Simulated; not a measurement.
**F2 with Br2: superposition error and deformation**

Aim: split the binding of a pair into the counterpoise interaction, the basis-set superposition error and the cost of deforming the fragments.

The runs use an electronic-structure code, Gaussian basis; PBE0-D4 structures, single points in def2-TZVPPD.

Levels: PBE-D4, revPBE-D4, BLYP-D4, r2SCAN-D4, B97M-V, PBE0-D4, B3LYP-D4, HSE06-D4, wB97X-V, wB97M-V, B2PLYP, Hartree-Fock, MP2, CCSD, CCSD(T).

Cores are frozen in the correlated methods. Filled d shells of the heavier atoms are correlated. B3LYP uses VWN-RPA correlation. B2PLYP carries no dispersion term here.

129 further runs of the same task are left out: 129 set aside as unsound or not needed. Runs told in other sessions of the task aren't counted.

### 1 Where the work starts

The relaxed pair: 4 atoms, charge 0, spin multiplicity 1.

Atoms are counted from 1 here; the program's logs count them from 0.

Bond lengths: F1–F2 1.380 Å, Br3–Br4 2.281 Å.

As a file:

```
F     0.2063    0.3529   -1.2858
F     0.0303    0.0363   -2.6179
Br   -0.6801   -1.1777    2.0865
Br    0.4435    0.7885    1.8172
```

Atoms 1 to 2 are fragment A (F2), the rest fragment B (Br2). From earlier runs, pair energy (eV) and counterpoise interaction (kJ/mol):

```tsv
method	E(pair)	interaction
PBE-D4	-145498.26073	-6.80
revPBE-D4	-145510.60046	-5.00
BLYP-D4	-145525.58548	-6.04
r2SCAN-D4	-145520.82564	-5.47
B97M-V	-145496.68772	-4.73
PBE0-D4	-145502.56210	-3.51
B3LYP-D4	-145525.55438	-3.89
HSE06-D4	-145502.60326	-3.62
wB97X-V	-145509.07825	-2.75
wB97M-V	-145514.76689	-2.71
B2PLYP	-145500.20818	-1.28
Hartree-Fock	-145406.47183	4.00
MP2	-145435.64192	-2.72
CCSD(T)	-145437.08366	-1.71
```

First each fragment is run alone in its own basis, frozen in the shape it has in the pair (a, b).

### 2 PBE-D4/def2-TZVPPD

The input, a/in.yaml:

```yaml
crystal:
  periodic: [false, false, false]
  atoms:
    - {symbol: F, position_ang: [0.206313, 0.352852, -1.285808]}
    - {symbol: F, position_ang: [0.030271, 0.036272, -2.617890]}
basis:
  gaussian: {orbitals: "def2-TZVPPD.json"}
hamiltonian: {xc: pbe, dispersion: d4}
```

The input, b/in.yaml:

```yaml
crystal:
  periodic: [false, false, false]
  atoms:
    - {symbol: Br, position_ang: [-0.680052, -1.177663, 2.086520]}
    - {symbol: Br, position_ang: [0.443468, 0.788541, 1.817178]}
basis:
  gaussian: {orbitals: "def2-TZVPPD.json"}
hamiltonian: {xc: pbe, dispersion: d4}
```

The basis file named in the input lies beside it (Basis Set Exchange, JSON).

Each run has its own folder and the same command.

The run is started by

```console
dft run in.yaml --threads 4 --pin off --events-out ev --progress --plain --max-ram 9574MiB
```

Log of a:

```text
Functional definition: PBE
  name "PBE"
  cite "Perdew, Burke & Ernzerhof, Phys. Rev. Lett. 77, 3865 (1996) doi:10.1103/PhysRevLett.77.3865"
  parent pbe
  parameter kappa = 0.804
  parameter beta = 0.06672455060314922
  exchange = pbe_x(kappa = kappa, mu = beta*pi^2/3)
  correlation = pbe_c(beta = beta)
394 factors; their error is unknown
mean field evaluation 1: about -5426.2971 eV, gradient 1.7e1 eV
mean field evaluation 2: about -5426.4242 eV, gradient 1.3e1 eV
mean field evaluation 4: about -5426.6084 eV, gradient 7.4e-1 eV
mean field evaluation 8: about -5426.6033 eV, gradient 2.2e-3 eV
mean field -5426.60332883 eV, -199.4239940506 hartree, gradient 3.1e-5 eV, S^2 0.000000; 0 other end points of the search recorded, 0 dependent functions left out
reference -5426.60337335 eV, -199.4239956867 hartree; 9, 9 occupied and 71, 71 virtual orbitals, 394 factors
Total energy: -5426.60855900 eV, -199.4241862559 hartree
```

Log of b, cut to the lines that bear on the results:

```text
[... 4 set-up lines as earlier in the session ...]
[...]
840 factors; their error is unknown
[...]
mean field -140071.53745480 eV, -5147.5340575658 hartree, gradient 7.6e-6 eV, S^2 0.000000; 0 other end points of the search recorded, 0 dependent functions left out
reference -140071.53750264 eV, -5147.5340593238 hartree; 35, 35 occupied and 79, 79 virtual orbitals, 840 factors
Total energy: -140071.57759945 eV, -5147.5355328546 hartree
```

Times: 0.2 s (a), 0.65 s (b) on 4 threads of Arm Neoverse V1, shared host.

### 3 r2SCAN-D4/def2-TZVPPD

The same edit goes into each in.yaml of step 2 (a, b):

```diff
-hamiltonian: {xc: pbe, dispersion: d4}
+hamiltonian: {xc: r2scan, dispersion: d4}
```

One command serves all of them, each in its own folder.

The run is started by

```console
dft run in.yaml --threads 4 --pin off --events-out ev --progress --plain --max-ram 9574MiB
```

Log of a, cut to the lines that bear on the results:

```text
Functional definition: r2SCAN
  name "r2SCAN"
  cite "Furness, Kaplan, Ning, Perdew & Sun, J. Phys. Chem. Lett. 11, 8208 (2020) doi:10.1021/acs.jpclett.0c02405"
  cite "Furness, Kaplan, Ning, Perdew & Sun, J. Phys. Chem. Lett. 11, 9248 (2020) doi:10.1021/acs.jpclett.0c03077"
  parent r2scan
[...]
394 factors; their error is unknown
[...]
mean field -5429.16815198 eV, -199.5182495630 hartree, gradient 6.2e-6 eV, S^2 0.000000; 0 other end points of the search recorded, 0 dependent functions left out
reference -5429.16816573 eV, -199.5182500682 hartree; 9, 9 occupied and 71, 71 virtual orbitals, 394 factors
Total energy: -5429.16938497 eV, -199.5182948743 hartree
```

b printed, cut to the lines that bear on the results:

```text
[... 5 set-up lines as earlier in the session ...]
[...]
840 factors; their error is unknown
[...]
mean field -140091.58782782 eV, -5148.2708951835 hartree, gradient 8.0e-6 eV, S^2 0.000000; 0 other end points of the search recorded, 0 dependent functions left out
reference -140091.58784114 eV, -5148.2708956731 hartree; 35, 35 occupied and 79, 79 virtual orbitals, 840 factors
Total energy: -140091.59518001 eV, -5148.2711653715 hartree
```

They took 0.55 s (a), 1.4 s (b) on 4 threads of Arm Neoverse V1, shared host.

### 4 PBE0-D4/def2-TZVPPD

Each input of step 3 (a, b) changes in the same lines:

```diff
-hamiltonian: {xc: r2scan, dispersion: d4}
+hamiltonian: {xc: pbe0, dispersion: d4}
+output: {orbitals: {seedname: orbitals}}
```

One command serves all of them, each in its own folder.

The run is started by

```console
dft run in.yaml --threads 4 --pin off --events-out ev --progress --plain --max-ram 9574MiB
```

a printed, cut to the lines that bear on the results:

```text
Functional definition: PBE0
  name "PBE0"
  cite "Adamo & Barone, J. Chem. Phys. 110, 6158 (1999) doi:10.1063/1.478522"
[... 2 set-up lines as earlier in the session ...]
[...]
394 factors; their error is unknown
[...]
mean field -5426.21200712 eV, -199.4096132429 hartree, gradient 4.9e-5 eV, S^2 0.000000; 0 other end points of the search recorded, 0 dependent functions left out
reference -5426.21203650 eV, -199.4096143226 hartree; 9, 9 occupied and 71, 71 virtual orbitals, 394 factors
Total energy: -5426.21620171 eV, -199.4097673912 hartree
```

Output in b, cut to the lines that bear on the results:

```text
[... 5 set-up lines as earlier in the session ...]
[...]
944 factors; their error is unknown
[...]
mean field -140076.27200575 eV, -5147.7080491039 hartree, gradient 1.5e-5 eV, S^2 0.000000; 0 other end points of the search recorded, 0 dependent functions left out
reference -140076.27203794 eV, -5147.7080502871 hartree; 35, 35 occupied and 79, 79 virtual orbitals, 944 factors
Total energy: -140076.30554144 eV, -5147.7092815180 hartree
```

They took 0.25 s (a), 0.9 s (b) on 4 threads of Arm Neoverse V1, shared host.

### 5 B3LYP-D4/def2-TZVPPD

Each input of step 4 (a, b) changes in the same lines:

```diff
-hamiltonian: {xc: pbe0, dispersion: d4}
-output: {orbitals: {seedname: orbitals}}
+hamiltonian: {xc: {name: B3LYP}, dispersion: d4}
```

Each run has its own folder and the same command.

The run is started by

```console
dft run in.yaml --threads 4 --pin off --events-out ev --progress --plain --max-ram 9574MiB
```

Log of a, cut to the lines that bear on the results:

```text
Functional definition: B3LYP
  name "B3LYP"
  cite "Stephens, Devlin, Chabalowski & Frisch, J. Phys. Chem. 98, 11623 (1994) doi:10.1021/j100096a001"
  cite "Becke, Phys. Rev. A 38, 3098 (1988) doi:10.1103/PhysRevA.38.3098"
  cite "Lee, Yang & Parr, Phys. Rev. B 37, 785 (1988) doi:10.1103/PhysRevB.37.785"
  cite "Vosko, Wilk & Nusair, Can. J. Phys. 58, 1200 (1980) doi:10.1139/p80-159"
[...]
394 factors; their error is unknown
[...]
mean field -5431.40808267 eV, -199.6005654976 hartree, gradient 1.4e-5 eV, S^2 0.000000; 0 other end points of the search recorded, 0 dependent functions left out
reference -5431.40826522 eV, -199.6005722062 hartree; 9, 9 occupied and 71, 71 virtual orbitals, 394 factors
Total energy: -5431.41654464 eV, -199.6008764690 hartree
```

Log of b, cut to the lines that bear on the results:

```text
[... 6 set-up lines as earlier in the session ...]
[...]
912 factors; their error is unknown
[...]
mean field -140094.02560681 eV, -5148.3604819091 hartree, gradient 6.2e-5 eV, S^2 0.000000; 0 other end points of the search recorded, 0 dependent functions left out
reference -140094.02582034 eV, -5148.3604897561 hartree; 35, 35 occupied and 79, 79 virtual orbitals, 912 factors
Total energy: -140094.09344742 eV, -5148.3629750057 hartree
```

They took 0.3 s (a), 0.95 s (b) on 4 threads of Arm Neoverse V1, shared host.

### 6 wB97X-V/def2-TZVPPD

The same edit goes into each in.yaml of step 5 (a, b):

```diff
-hamiltonian: {xc: {name: B3LYP}, dispersion: d4}
+hamiltonian: {xc: {name: wB97X-V}}
```

Each run has its own folder and the same command.

The run is started by

```console
dft run in.yaml --threads 4 --pin off --events-out ev --progress --plain --max-ram 9574MiB
```

Output in a, cut to the lines that bear on the results:

```text
Functional definition: wB97X-V
  name "wB97X-V"
  cite "Mardirossian & Head-Gordon, Phys. Chem. Chem. Phys. 16, 9904 (2014) doi:10.1039/C3CP54374A"
  cite "Becke, J. Chem. Phys. 107, 8554 (1997) doi:10.1063/1.475007"
  cite "Vydrov & Van Voorhis, J. Chem. Phys. 133, 244103 (2010) doi:10.1063/1.3521275"
[...]
      + integral(e_c_pw_opposite_spin*poly(b97_u_opposite, cos0, cos1)) + vv10(b, c)
394 factors; their error is unknown
104 factors; integrals over basis functions are off by at most 4.2e-5 eV
[...]
mean field -5429.49172061 eV, -199.5301404907 hartree, gradient 1.3e-5 eV, S^2 0.000000; 0 other end points of the search recorded, 0 dependent functions left out
reference -5429.49171858 eV, -199.5301404162 hartree; 9, 9 occupied and 71, 71 virtual orbitals, 394 factors
Total energy: -5429.49171858 eV, -199.5301404162 hartree
```

Log of b, cut to the lines that bear on the results:

```text
[... 5 set-up lines as earlier in the session ...]
[...]
      + integral(e_c_pw_opposite_spin*poly(b97_u_opposite, cos0, cos1)) + vv10(b, c)
912 factors; their error is unknown
149 factors; integrals over basis functions are off by at most 1.4e-4 eV
[...]
mean field -140079.55423648 eV, -5147.8286688585 hartree, gradient 8.3e-6 eV, S^2 0.000000; 0 other end points of the search recorded, 0 dependent functions left out
reference -140079.55423447 eV, -5147.8286687848 hartree; 35, 35 occupied and 79, 79 virtual orbitals, 912 factors
Total energy: -140079.55423447 eV, -5147.8286687848 hartree
```

They took 0.6 s (a), 2.2 s (b) on 4 threads of Arm Neoverse V1, shared host.

### 7 wB97M-V/def2-TZVPPD

The same edit goes into each in.yaml of step 6 (a, b):

```diff
-hamiltonian: {xc: {name: wB97X-V}}
+hamiltonian: {xc: {name: wB97M-V}}
```

Each run has its own folder and the same command.

The run is started by

```console
dft run in.yaml --threads 4 --pin off --events-out ev --progress --plain --max-ram 9574MiB
```

Output in a, cut to the lines that bear on the results:

```text
Functional definition: wB97M-V
  name "wB97M-V"
  cite "Mardirossian & Head-Gordon, J. Chem. Phys. 144, 214110 (2016) doi:10.1063/1.4952647"
[... 2 set-up lines as earlier in the session ...]
  # Of w^i u^j: cxij and so on, Table III.
[...]
  gx(w, u) = 1 - cx + cx01*u + cx10*w
[...]
      + integral(e_c_pw_mod_opposite_spin*gos(b97_w_opposite, b97_u_opposite)) + vv10(b, c)
394 factors; their error is unknown
104 factors; integrals over basis functions are off by at most 4.2e-5 eV
[...]
mean field -5430.09723519 eV, -199.5523927410 hartree, gradient 9.1e-6 eV, S^2 0.000000; 0 other end points of the search recorded, 0 dependent functions left out
reference -5430.09728742 eV, -199.5523946605 hartree; 9, 9 occupied and 71, 71 virtual orbitals, 394 factors
Total energy: -5430.09728742 eV, -199.5523946605 hartree
```

Output in b, cut to the lines that bear on the results:

```text
[... 5 set-up lines as earlier in the session ...]
  # Of w^i u^j: cxij and so on, Table III.
[...]
  gx(w, u) = 1 - cx + cx01*u + cx10*w
[...]
      + integral(e_c_pw_mod_opposite_spin*gos(b97_w_opposite, b97_u_opposite)) + vv10(b, c)
898 factors; their error is unknown
149 factors; integrals over basis functions are off by at most 1.4e-4 eV
[...]
mean field -140084.63777234 eV, -5148.0154853555 hartree, gradient 7.7e-6 eV, S^2 0.000000; 0 other end points of the search recorded, 0 dependent functions left out
reference -140084.63782853 eV, -5148.0154874205 hartree; 35, 35 occupied and 79, 79 virtual orbitals, 898 factors
Total energy: -140084.63782853 eV, -5148.0154874205 hartree
```

They took 0.6 s (a), 2.7 s (b) on 4 threads of Arm Neoverse V1, shared host.

### 8 B2PLYP/def2-TZVPPD

The same edit goes into each in.yaml of step 7 (a, b):

```diff
-hamiltonian: {xc: {name: wB97M-V}}
+hamiltonian: {xc: {name: B2PLYP}}
```

The same command starts each run, in its folder.

The run is started by

```console
dft run in.yaml --threads 4 --pin off --events-out ev --progress --plain --max-ram 9574MiB
```

Output in a, cut to the lines that bear on the results:

```text
Functional definition: B2PLYP
  name "B2PLYP"
  cite "Grimme, J. Chem. Phys. 124, 034108 (2006) doi:10.1063/1.2148954"
[... 2 set-up lines as earlier in the session ...]
[...]
523 factors; integrals over basis functions are off by at most 5.9e-4 eV
[...]
mean field -5423.99603702 eV, -199.3281778440 hartree, gradient 1.9e-6 eV, S^2 0.000000; 0 other end points of the search recorded, 0 dependent functions left out
2 core orbitals not correlated: weight in the atoms' cores, before any rotation towards them, 1.000 or more for the frozen orbitals, at most 0.000 for the correlated occupied ones
reference -5423.99613739 eV, -199.3281815325 hartree; 7, 7 occupied and 71, 71 virtual orbitals, 523 factors
second order -16.89538034 eV of doubles, -0.00000000 eV of singles
Total energy: -5428.55789008 eV, -199.4958228518 hartree
```

Log of b, cut to the lines that bear on the results:

```text
[... 5 set-up lines as earlier in the session ...]
[...]
725 factors; integrals over basis functions are off by at most 8.7e-4 eV
[...]
mean field -140066.83007150 eV, -5147.3610644204 hartree, gradient 1.1e-6 eV, S^2 0.000000; 0 other end points of the search recorded, 0 dependent functions left out
18 core orbitals not correlated: weight in the atoms' cores, before any rotation towards them, 1.000 or more for the frozen orbitals, at most 0.000 for the correlated occupied ones
reference -140066.83020303 eV, -5147.3610692538 hartree; 17, 17 occupied and 79, 79 virtual orbitals, 725 factors
second order -17.75901662 eV of doubles, -0.00000000 eV of singles
Total energy: -140071.62513751 eV, -5147.5372798461 hartree
```

Wall times: 0.4 s (a), 1.4 s (b) on 4 threads of Arm Neoverse V1, shared host.

### 9 BLYP-D4/def2-TZVPPD

Each input of step 8 (a, b) changes in the same lines:

```diff
-hamiltonian: {xc: {name: B2PLYP}}
+hamiltonian: {xc: {name: BLYP}, dispersion: d4}
```

Each run has its own folder and the same command.

The run is started by

```console
dft run in.yaml --threads 4 --pin off --events-out ev --progress --plain --max-ram 9574MiB
```

Log of a, cut to the lines that bear on the results:

```text
Functional definition: BLYP
  name "BLYP"
[... 2 set-up lines as earlier in the session ...]
[...]
394 factors; their error is unknown
[...]
mean field -5431.40547089 eV, -199.6004695162 hartree, gradient 1.4e-5 eV, S^2 0.000000; 0 other end points of the search recorded, 0 dependent functions left out
reference -5431.40573039 eV, -199.6004790528 hartree; 9, 9 occupied and 71, 71 virtual orbitals, 394 factors
Total energy: -5431.41821533 eV, -199.6009378657 hartree
```

b printed, cut to the lines that bear on the results:

```text
[... 4 set-up lines as earlier in the session ...]
[...]
840 factors; their error is unknown
[...]
mean field -140094.01340326 eV, -5148.3600334368 hartree, gradient 7.5e-6 eV, S^2 0.000000; 0 other end points of the search recorded, 0 dependent functions left out
reference -140094.01369197 eV, -5148.3600440469 hartree; 35, 35 occupied and 79, 79 virtual orbitals, 840 factors
Total energy: -140094.10043073 eV, -5148.3632316375 hartree
```

Wall times: 0.25 s (a), 0.75 s (b) on 4 threads of Arm Neoverse V1, shared host.

(Part 1 of 3 ends here.)
